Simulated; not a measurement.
# Molecular dynamics of Mg3In8Se16

Input:

```yaml
crystal:
  lattice:
    - [7.090655, 0.0, 0.0]
    - [0.002405, 8.197092, 0.0]
    - [1.200413, 2.088972, 13.492199]
  atoms:
    - { symbol: Mg, position: [0.7498289, 0.6273081, 0.0014992] }
    - { symbol: Mg, position: [0.2501711, 0.3726919, 0.9985008] }
    - { symbol: Mg, position: [0.1314342, 0.1996922, 0.7048167] }
    - { symbol: In, position: [0.7611385, 0.1236862, 0.9999711] }
    - { symbol: In, position: [0.8612978, 0.300492, 0.2928042] }
    - { symbol: In, position: [0.3710009, 0.5567448, 0.291249] }
    - { symbol: In, position: [0.2388615, 0.8763138, 2.89e-05] }
    - { symbol: In, position: [0.1387022, 0.699508, 0.7071958] }
    - { symbol: In, position: [0.3710426, 0.0471261, 0.2954075] }
    - { symbol: In, position: [0.6289574, 0.9528739, 0.7045925] }
    - { symbol: In, position: [0.6289991, 0.4432552, 0.708751] }
    - { symbol: Se, position: [0.8132403, 0.7177295, 0.6260742] }
    - { symbol: Se, position: [0.8942962, 0.845536, 0.1066478] }
    - { symbol: Se, position: [0.8142174, 0.2201794, 0.6243468] }
    - { symbol: Se, position: [0.900654, 0.3527781, 0.1032556] }
    - { symbol: Se, position: [0.1057038, 0.154464, 0.8933522] }
    - { symbol: Se, position: [0.3119905, 0.468317, 0.6254374] }
    - { symbol: Se, position: [0.1867597, 0.2822705, 0.3739258] }
    - { symbol: Se, position: [0.3975053, 0.5981762, 0.10132] }
    - { symbol: Se, position: [0.099346, 0.6472219, 0.8967444] }
    - { symbol: Se, position: [0.3101711, 0.971961, 0.6240569] }
    - { symbol: Se, position: [0.1857826, 0.7798206, 0.3756532] }
    - { symbol: Se, position: [0.4011921, 0.1006207, 0.1042161] }
    - { symbol: Se, position: [0.5988079, 0.8993793, 0.8957839] }
    - { symbol: Se, position: [0.6898289, 0.028039, 0.3759431] }
    - { symbol: Se, position: [0.6024947, 0.4018238, 0.89868] }
    - { symbol: Se, position: [0.6880095, 0.531683, 0.3745626] }
basis:
  ecutwfc: 420.0
kpoints:
  mp_grid: { grid: [1, 1, 1] }
hamiltonian:
  xc: pbe
scf:
  occupations: { method: fermi_dirac, width: 0.05 }
  lower_state_search: "off"
md:
  timestep: 3.0
  n_steps: 400
  ensemble: nve
  temperature: 1000.0
  initial_velocities: maxwell_boltzmann
  seed: 37192
```

Run as:

```bash
$ dft run input.yaml --threads 4 --pin off --max-ram 10240MiB --backend cpu --events-out ev --progress --plain --runs-dir out
```

It starts from an unrelaxed structure (largest force component 0.38 eV/Å).

Output, in part (step lines):

```
md step     0: t =     0.00 fs  T =  1000.0 K  F+E_penalty+E_count = -138072.51306442 eV  E_kin = 3.360760 eV  conserved = -138069.15230445 eV  (17 SCF iters)
md step     1: t =     3.00 fs  T =   985.7 K  F+E_penalty+E_count = -138072.46512670 eV  E_kin = 3.312816 eV  conserved = -138069.15231070 eV  (12 SCF iters)
md step     2: t =     6.00 fs  T =   955.1 K  F+E_penalty+E_count = -138072.36208996 eV  E_kin = 3.209982 eV  conserved = -138069.15210791 eV  (12 SCF iters)
md step     3: t =     9.00 fs  T =   909.4 K  F+E_penalty+E_count = -138072.20783797 eV  E_kin = 3.056160 eV  conserved = -138069.15167757 eV  (12 SCF iters)
md step     4: t =    12.00 fs  T =   850.7 K  F+E_penalty+E_count = -138072.00985363 eV  E_kin = 2.858834 eV  conserved = -138069.15101988 eV  (12 SCF iters)
md step     5: t =    15.00 fs  T =   782.3 K  F+E_penalty+E_count = -138071.77914557 eV  E_kin = 2.628978 eV  conserved = -138069.15016769 eV  (7 SCF iters)
md step     6: t =    18.00 fs  T =   708.3 K  F+E_penalty+E_count = -138071.52967456 eV  E_kin = 2.380480 eV  conserved = -138069.14919502 eV  (5 SCF iters)
md step     7: t =    21.00 fs  T =   633.5 K  F+E_penalty+E_count = -138071.27716615 eV  E_kin = 2.128954 eV  conserved = -138069.14821200 eV  (5 SCF iters)
[... lines left out ...]
md step   400: t =  1200.00 fs  T =   488.1 K  F+E_penalty+E_count = -138070.78737380 eV  E_kin = 1.640251 eV  conserved = -138069.14712248 eV  (8 SCF iters)
```

The steps, from the saved trajectory:

| time (fs) | T (K) | potential energy less start (eV) | conserved less start (meV/atom) |
| --- | --- | --- | --- |
| 0 | 1000 | 0.000 | 0.00 |
| 39 | 367 | 2.135 | 0.21 |
| 78 | 586 | 1.395 | 0.09 |
| 117 | 495 | 1.700 | 0.12 |
| 156 | 431 | 1.916 | 0.15 |
| 195 | 659 | 1.149 | 0.11 |
| 234 | 488 | 1.724 | 0.16 |
| 273 | 553 | 1.508 | 0.14 |
| 312 | 529 | 1.588 | 0.15 |
| 351 | 555 | 1.499 | 0.11 |
| 390 | 587 | 1.393 | 0.15 |
| 429 | 777 | 0.753 | 0.09 |
| 468 | 679 | 1.084 | 0.14 |
| 507 | 599 | 1.352 | 0.12 |
| 546 | 827 | 0.583 | 0.02 |
| 585 | 554 | 1.502 | 0.15 |
| 624 | 700 | 1.013 | 0.12 |
| 663 | 693 | 1.034 | 0.10 |
| 702 | 621 | 1.279 | 0.14 |
| 741 | 645 | 1.197 | 0.14 |
| 780 | 708 | 0.986 | 0.11 |
| 819 | 644 | 1.199 | 0.10 |
| 858 | 514 | 1.637 | 0.15 |
| 897 | 657 | 1.155 | 0.12 |
| 936 | 686 | 1.060 | 0.16 |
| 975 | 807 | 0.651 | 0.12 |
| 1014 | 654 | 1.166 | 0.15 |
| 1053 | 662 | 1.139 | 0.12 |
| 1092 | 504 | 1.673 | 0.17 |
| 1131 | 618 | 1.288 | 0.13 |
| 1170 | 740 | 0.876 | 0.06 |

The run went to its last step. The conserved energy stayed within 0.23 meV per atom of its start (net change 0.19 meV per atom), so the integration is sound. A run of 1.2 ps of so small a system gives no equilibrium averages. Limits of this set-up: coarse k mesh, no spin, though dangling bonds at a vacancy may carry it, a small cell, in which the defect meets its images.

Mean squared displacements from the first frame to the last, about the centre of mass: Mg 0.34 Å², In 0.20 Å², Se 0.39 Å².

Last frame:

```xyz
27
Lattice="7.0907 0.0000 0.0000 0.0024 8.1971 0.0000 1.2004 2.0890 13.4922" Properties=species:S:1:pos:R:3
Mg 5.758 4.736 0.252
Mg 3.341 5.434 13.901
Mg 1.965 3.419 9.219
In 6.921 3.344 13.387
In 6.143 3.191 4.407
In 2.751 4.744 3.933
In 1.966 7.590 -0.100
In 1.562 7.408 9.651
In 2.741 0.702 3.920
In 5.327 9.186 9.924
In 5.323 5.359 9.271
Se 6.495 7.520 8.040
Se 7.272 6.846 1.848
Se 6.436 3.010 8.475
Se 6.855 2.963 1.697
Se 1.750 3.339 11.823
Se 2.880 5.506 8.098
Se 1.544 2.863 5.280
Se 3.597 5.020 1.610
Se 1.700 7.414 12.150
Se 3.014 9.079 8.736
Se 1.077 6.662 3.922
Se 3.184 0.943 1.351
Se 5.553 9.244 12.460
Se 5.242 0.863 4.361
Se 5.338 5.287 11.779
Se 4.748 5.118 5.580
```

Time of the run: 11 min on 4 threads of Intel(R) Xeon(R) 6975P-C (Granite Rapids) (shared host), peak memory 1.1 GiB.
